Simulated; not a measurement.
# Ionisation energy and size from Ni to Kr

Aim: how ionisation energy and size change along these elements, and how far this level of theory lands from NIST. Each species and its ion are run in their NIST ground configurations.

Program: a radial shooting solver on a logarithmic mesh, Libxc functionals. Level of theory: scalar-relativistic Kohn-Sham, r2SCAN, spin-polarised, spherical densities, finite nucleus; open shells are filled with parallel spins first. These are calculated values, not measurements, unless marked.

## 1. The atom as given

```
species : Ni, Cu, Zn, Ga, Ge, As, Se, Br, Kr
runs    : 18, each species and its next ion
```

## 2. Ni, [Ar] 3d8 4s2

Settings of this run:

```text
Z 28
configuration [Ar] 3d8 4s2
relativity scalar-relativistic
functional r2scan,r2scan
spin polarised
nucleus finite rms 3.7757 fm
c 137.035999084
```

## 3. Ni⁺, [Ar] 3d9

Input: that of step 2 with these lines changed.

```diff
@@ -1,3 +1,3 @@
 Z 28
-configuration [Ar] 3d8 4s2
+configuration [Ar] 3d9
 relativity scalar-relativistic
```

## 4. Cu, [Ar] 3d10 4s1

Settings of this run:

```text
Z 29
configuration [Ar] 3d10 4s1
relativity scalar-relativistic
functional r2scan,r2scan
spin polarised
nucleus finite rms 3.8823 fm
c 137.035999084
```

## 5. Cu⁺, [Ar] 3d10

Input: that of step 4 with these lines changed.

```diff
@@ -1,3 +1,3 @@
 Z 29
-configuration [Ar] 3d10 4s1
+configuration [Ar] 3d10
 relativity scalar-relativistic
```

## 6. Zn, [Ar] 3d10 4s2

Settings of this run:

```text
Z 30
configuration [Ar] 3d10 4s2
relativity scalar-relativistic
functional r2scan,r2scan
spin polarised
nucleus finite rms 3.9283 fm
c 137.035999084
```

## 7. Zn⁺, [Ar] 3d10 4s1

Input: that of step 6 with these lines changed.

```diff
@@ -1,3 +1,3 @@
 Z 30
-configuration [Ar] 3d10 4s2
+configuration [Ar] 3d10 4s1
 relativity scalar-relativistic
```

## 8. Ga, [Ar] 3d10 4s2 4p1

Settings of this run:

```text
Z 31
configuration [Ar] 3d10 4s2 4p1
relativity scalar-relativistic
functional r2scan,r2scan
spin polarised
nucleus finite rms 3.9973 fm
c 137.035999084
```

## 9. Ga⁺, [Ar] 3d10 4s2

Input: that of step 8 with these lines changed.

```diff
@@ -1,3 +1,3 @@
 Z 31
-configuration [Ar] 3d10 4s2 4p1
+configuration [Ar] 3d10 4s2
 relativity scalar-relativistic
```

## 10. Ge, [Ar] 3d10 4s2 4p2

Settings of this run:

```text
Z 32
configuration [Ar] 3d10 4s2 4p2
relativity scalar-relativistic
functional r2scan,r2scan
spin polarised
nucleus finite rms 4.0742 fm
c 137.035999084
```

## 11. Ge⁺, [Ar] 3d10 4s2 4p1

Input: that of step 10 with these lines changed.

```diff
@@ -1,3 +1,3 @@
 Z 32
-configuration [Ar] 3d10 4s2 4p2
+configuration [Ar] 3d10 4s2 4p1
 relativity scalar-relativistic
```

## 12. As, [Ar] 3d10 4s2 4p3

Settings of this run:

```text
Z 33
configuration [Ar] 3d10 4s2 4p3
relativity scalar-relativistic
functional r2scan,r2scan
spin polarised
nucleus finite rms 4.0968 fm
c 137.035999084
```

## 13. As⁺, [Ar] 3d10 4s2 4p2

Input: that of step 12 with these lines changed.

```diff
@@ -1,3 +1,3 @@
 Z 33
-configuration [Ar] 3d10 4s2 4p3
+configuration [Ar] 3d10 4s2 4p2
 relativity scalar-relativistic
```

## 14. Se, [Ar] 3d10 4s2 4p4

Settings of this run:

```text
Z 34
configuration [Ar] 3d10 4s2 4p4
relativity scalar-relativistic
functional r2scan,r2scan
spin polarised
nucleus finite rms 4.14 fm
c 137.035999084
```

## 15. Se⁺, [Ar] 3d10 4s2 4p3

Input: that of step 14 with these lines changed.

```diff
@@ -1,3 +1,3 @@
 Z 34
-configuration [Ar] 3d10 4s2 4p4
+configuration [Ar] 3d10 4s2 4p3
 relativity scalar-relativistic
```

## 16. Br, [Ar] 3d10 4s2 4p5

Settings of this run:

```text
Z 35
configuration [Ar] 3d10 4s2 4p5
relativity scalar-relativistic
functional r2scan,r2scan
spin polarised
nucleus finite rms 4.1629 fm
c 137.035999084
```

## 17. Br⁺, [Ar] 3d10 4s2 4p4

Input: that of step 16 with these lines changed.

```diff
@@ -1,3 +1,3 @@
 Z 35
-configuration [Ar] 3d10 4s2 4p5
+configuration [Ar] 3d10 4s2 4p4
 relativity scalar-relativistic
```

## 18. Kr, [Kr]

Settings of this run:

```text
Z 36
configuration [Kr]
relativity scalar-relativistic
functional r2scan,r2scan
spin polarised
nucleus finite rms 4.1884 fm
c 137.035999084
```

## 19. Kr⁺, [Ar] 3d10 4s2 4p5

Input: that of step 18 with these lines changed.

```diff
@@ -1,3 +1,3 @@
 Z 36
-configuration [Kr]
+configuration [Ar] 3d10 4s2 4p5
 relativity scalar-relativistic
```

What does the calculation give? Wanted: for each run, species; configuration; Δ-SCF; NIST; −ε(HOMO); its level; widest level; its <r>.

The runs gave:

```
species      configuration  Δ-SCF (eV)      NIST (eV)  −ε(HOMO) (eV)  its level  widest level  its <r> (bohr)
     Ni       [Ar] 3d8 4s2       6.992   7.640 (exp.)          5.702         4s            4s            2.86
     Cu      [Ar] 3d10 4s1       8.257   7.726 (exp.)          4.913         3d            4s            2.90
     Zn      [Ar] 3d10 4s2       9.411   9.394 (exp.)          6.220         4s            4s            2.65
     Ga  [Ar] 3d10 4s2 4p1       5.850   5.999 (exp.)          2.960         4p            4p            3.30
     Ge  [Ar] 3d10 4s2 4p2       8.161   7.899 (exp.)          4.667         4p            4p            2.81
     As  [Ar] 3d10 4s2 4p3      10.282   9.789 (exp.)          6.310         4p            4p            2.49
     Se  [Ar] 3d10 4s2 4p4       9.285   9.752 (exp.)          5.573         4p            4p            2.33
     Br  [Ar] 3d10 4s2 4p5      11.984  11.814 (exp.)          7.667         4p            4p            2.11
     Kr               [Kr]      14.435  14.000 (exp.)          9.651         4p            4p            1.93
```

Reference values: NIST Atomic Spectra Database, measured. By these runs, which need not match the measured order, Kr holds its electron most tightly (14.435 eV) and Ga least (5.850 eV); the widest outer orbital is the 4p of Ga. The Δ-SCF values miss the measured or semi-empirical entries by +0.5 % in the signed mean; the largest miss is -8.5 % (Ni). For Cu the highest level isn't the widest one, so −ε(HOMO) and <r> belong to different orbitals, and Δ-SCF follows the ion's typed configuration. Open shells are spherical and high-spin; term and fine-structure splittings are not resolved.

**Sources of the measured values.**

From NIST Atomic Spectra Database: ionisation energy of Ni 7.63988 eV; ionisation energy of Cu 7.72638 eV; ionisation energy of Zn 9.3942 eV; ionisation energy of Ga 5.9993 eV; ionisation energy of Ge 7.89944 eV; ionisation energy of As 9.78855 eV; ionisation energy of Se 9.75237 eV; ionisation energy of Br 11.8138 eV.

Time and hardware: 18 timed runs behind this needed 0.24 to 0.5 s of wall time each (median 0.4 s), on one thread (processor not recorded).
